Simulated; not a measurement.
# Ge₂P (doublet): one geometry, many settings, part 2 of 2

Gaussian basis; the settings change from run to run. Earlier steps stand in the parts before.

**8. CASCI(3,7)/STO-3G**

Input file in.yaml:

```yaml
crystal:
  periodic: [false, false, false]
  atoms:
    - {symbol: Ge, position_ang: [0.000000, -0.197066, 1.861801]}
    - {symbol: P, position_ang: [0.000000, 0.924323, 0.000000]}
    - {symbol: Ge, position_ang: [0.000000, -0.197066, -1.861801]}
basis:
  gaussian: {orbitals: STO-3G}
magnetization: {spin_polarized: false, initial_magnetization: 1}
correlation: {active_space: {window: {electrons: 3, orbitals: 7}, fixed_orbitals: true, states: [{multiplicity: 2, weights: [0.5, 1, 1, 0.5]}]}}
```

Run with:

```sh
$ dft run in.yaml --threads 1 --pin off --events-out ev --progress --plain --max-ram 2393MiB
```

Log:

```text
Functional definition: HF
  name "HF"
  cite "Fock, Z. Phys. 61, 126 (1930) doi:10.1007/BF01340294"
  parent pbe
  exchange = exact_x
  correlation = 0
607 factors; integrals over basis functions are off by at most 3.5e-8 eV
mean field evaluation 1: about -120825.5470 eV, gradient 7.9e0 eV
mean field evaluation 2: about -120825.5621 eV, gradient 7.9e0 eV
mean field evaluation 4: about -120825.9549 eV, gradient 1.4e0 eV
mean field evaluation 8: about -120825.9911 eV, gradient 3.3e-3 eV
mean field evaluation 16: about -120825.9911 eV, gradient 3.1e-5 eV
mean field evaluation 32: about -120825.5470 eV, gradient 7.9e0 eV
mean field evaluation 64: about -120826.0265 eV, gradient 4.4e-1 eV
mean field evaluation 96: about -120825.9759 eV, gradient 2.6e0 eV
mean field evaluation 128: about -120825.9911 eV, gradient 1.8e-5 eV
mean field -120826.06769921 eV, -4440.2760890959 hartree, gradient 1.4e-6 eV, S^2 0.750000; 14 other end points of the search recorded, 0 dependent functions left out
reference -120826.06769921 eV, -4440.2760890959 hartree; 40, 39 occupied and 5, 6 virtual orbitals, 607 factors
state -120827.47386416 eV, -4440.3277647044 hartree
state -120826.92713489 eV, -4440.3076727744 hartree
state -120826.65645870 eV, -4440.2977256080 hartree
state -120825.80295059 eV, -4440.2663597633 hartree
Total energy: -120826.74066699 eV, -4440.3008202054 hartree
```

Wall time 12 s (1 thread of Intel Xeon at 2.80GHz, shared host).

From the report: 75 determinants; active occupations (of the averaged states) 1.63, 0.48, 0.35, 0.32, 0.23, 0.00, 0.00.

**9. CCSD/6-31G**

Input file in.yaml:

```yaml
crystal:
  periodic: [false, false, false]
  atoms:
    - {symbol: Ge, position_ang: [0.000000, -0.197066, 1.861801]}
    - {symbol: P, position_ang: [0.000000, 0.924323, 0.000000]}
    - {symbol: Ge, position_ang: [0.000000, -0.197066, -1.861801]}
basis:
  gaussian: {orbitals: 6-31G}
magnetization: {spin_polarized: false, initial_magnetization: 1}
hamiltonian: {xc: {name: r2SCAN}}
correlation: {method: ccsd, electrons: valence}
```

Same command.

Log:

```text
Functional definition: r2SCAN
  name "r2SCAN"
  cite "Furness, Kaplan, Ning, Perdew & Sun, J. Phys. Chem. Lett. 11, 8208 (2020) doi:10.1021/acs.jpclett.0c02405"
  cite "Furness, Kaplan, Ning, Perdew & Sun, J. Phys. Chem. Lett. 11, 9248 (2020) doi:10.1021/acs.jpclett.0c03077"
  parent r2scan
  parameter k0 = 0.174
  parameter k1 = 0.065
  parameter a1 = 4.9479
  exchange = r2scan_x(k0 = k0, k1 = k1, a1 = a1)
  correlation = r2scan_c
640 factors; integrals over basis functions are off by at most 3.2e-4 eV
mean field evaluation 1: about -122300.1997 eV, gradient 2.2e1 eV
mean field evaluation 2: about -122300.2085 eV, gradient 2.2e1 eV
mean field evaluation 4: about -122301.8836 eV, gradient 4.2e0 eV
mean field evaluation 8: about -122301.9673 eV, gradient 5.2e-2 eV
mean field evaluation 16: about -122301.9673 eV, gradient 4.4e-6 eV
mean field evaluation 32: about -122301.6024 eV, gradient 1.1e-4 eV
mean field evaluation 64: about -122301.5052 eV, gradient 3.4e0 eV
mean field evaluation 96: about -122301.6232 eV, gradient 3.2e0 eV
mean field evaluation 128: about -122292.3224 eV, gradient 1.1e1 eV
mean field -122301.96730887 eV, -4494.5143993500 hartree, gradient 3.3e-6 eV, S^2 0.750000; 16 other end points of the search recorded, 0 dependent functions left out
mean field evaluation 160: about -122198.6893 eV, gradient 1.3e0 eV
mean field evaluation 192: about -122198.7644 eV, gradient 9.5e-1 eV
mean field evaluation 224: about -122198.8260 eV, gradient 3.9e-1 eV
mean field evaluation 256: about -122198.8266 eV, gradient 2.6e-1 eV
23 core orbitals not correlated: weight in the atoms' cores, before any rotation towards them, 1.000 or more for the frozen orbitals, at most 0.000 for the correlated occupied ones
reference -122197.70912501 eV, -4490.6829817618 hartree; 17, 16 occupied and 31, 32 virtual orbitals, 640 factors
second order -13.25318476 eV of doubles, -0.51901812 eV of singles
cycle   1  -12.36730096 eV  change     1.4e0 eV  update   1.5e-1
cycle   2  -12.82728945 eV  change   -4.6e-1 eV  update   6.0e-2
cycle   3  -12.95671690 eV  change   -1.3e-1 eV  update   2.0e-2
cycle   4  -12.94258572 eV  change    1.4e-2 eV  update   7.5e-3
cycle   5  -12.94637764 eV  change   -3.8e-3 eV  update   3.4e-3
cycle   6  -12.94931515 eV  change   -2.9e-3 eV  update   1.3e-3
cycle   7  -12.94782284 eV  change    1.5e-3 eV  update   6.6e-4
cycle   8  -12.94820418 eV  change   -3.8e-4 eV  update   2.9e-4
cycle   9  -12.94817506 eV  change    2.9e-5 eV  update   9.2e-5
cycle  10  -12.94814188 eV  change    3.3e-5 eV  update   4.0e-5
WARN: the results are in doubt because among natural orbitals full CI differs from the method by -0.113 eV
Total energy: -122210.65726689 eV, -4491.1588171993 hartree
In doubt: among natural orbitals full CI differs from the method by -0.113 eV
```

It took 69 s on 1 thread of Intel Xeon at 2.80GHz, shared host; peak memory 0.29 GiB.

From the report: correlation -12.9481 eV; T1 0.020; largest double amplitude 0.13. The orbitals are Kohn-Sham ones, so correlation energy and T1 don't compare with those on Hartree-Fock orbitals. Mind the lines of doubt at the end of the log.

**10. All runs side by side**

 † marks a result that the program doubts.

| level | correlated | functions | energy (eV) | time |
| --- | --- | --- | --- | --- |
| MP2 on UHF/cc-pVDZ | outside noble gas | 72 | -122223.1377 | 51 s |
| CCSD on ROHF/cc-pVDZ | outside noble gas | 72 | -122224.2575 | 6.5 s |
| BCCD/cc-pVDZ (on r2SCAN orbitals) † | outside noble gas | 72 | -122223.7874 | 66 s |
| BCCD on UHF/def2-SVP | outside noble gas | 82 | -122208.5768 | 1.8 min |
| BCCD(T) on ROHF/cc-pVDZ † | outside noble gas | 72 | -122224.7446 | 27 s |
| MP2 on ROHF/cc-pVDZ (relativity set) | outside noble gas | 72 | -123174.8190 | 79 s |
| CASCI(3,7)/STO-3G (mean of several states) |  | 45 | -120826.7407 | 12 s |
| CCSD/6-31G (on r2SCAN orbitals) † | valence | 71 | -122210.6573 | 69 s |

**11. What came out**

What follows sums up all 2 parts.

```
quantity                          value
    runs                              8
quickest    CCSD on ROHF/cc-pVDZ, 6.5 s
 slowest  BCCD on UHF/def2-SVP, 1.8 min
```

What this shows: Total energies in different bases, with other cores or another treatment of relativity can't be set against each other. «valence» and «outside noble gas» are the program's key words; the logs give how many orbitals each freezes, and for Ga to Kr the 3d shell needn't follow the word's plain sense. BCCD on UHF/def2-SVP took 16 times as long as CCSD on ROHF/cc-pVDZ; the jobs differ in more than the method.
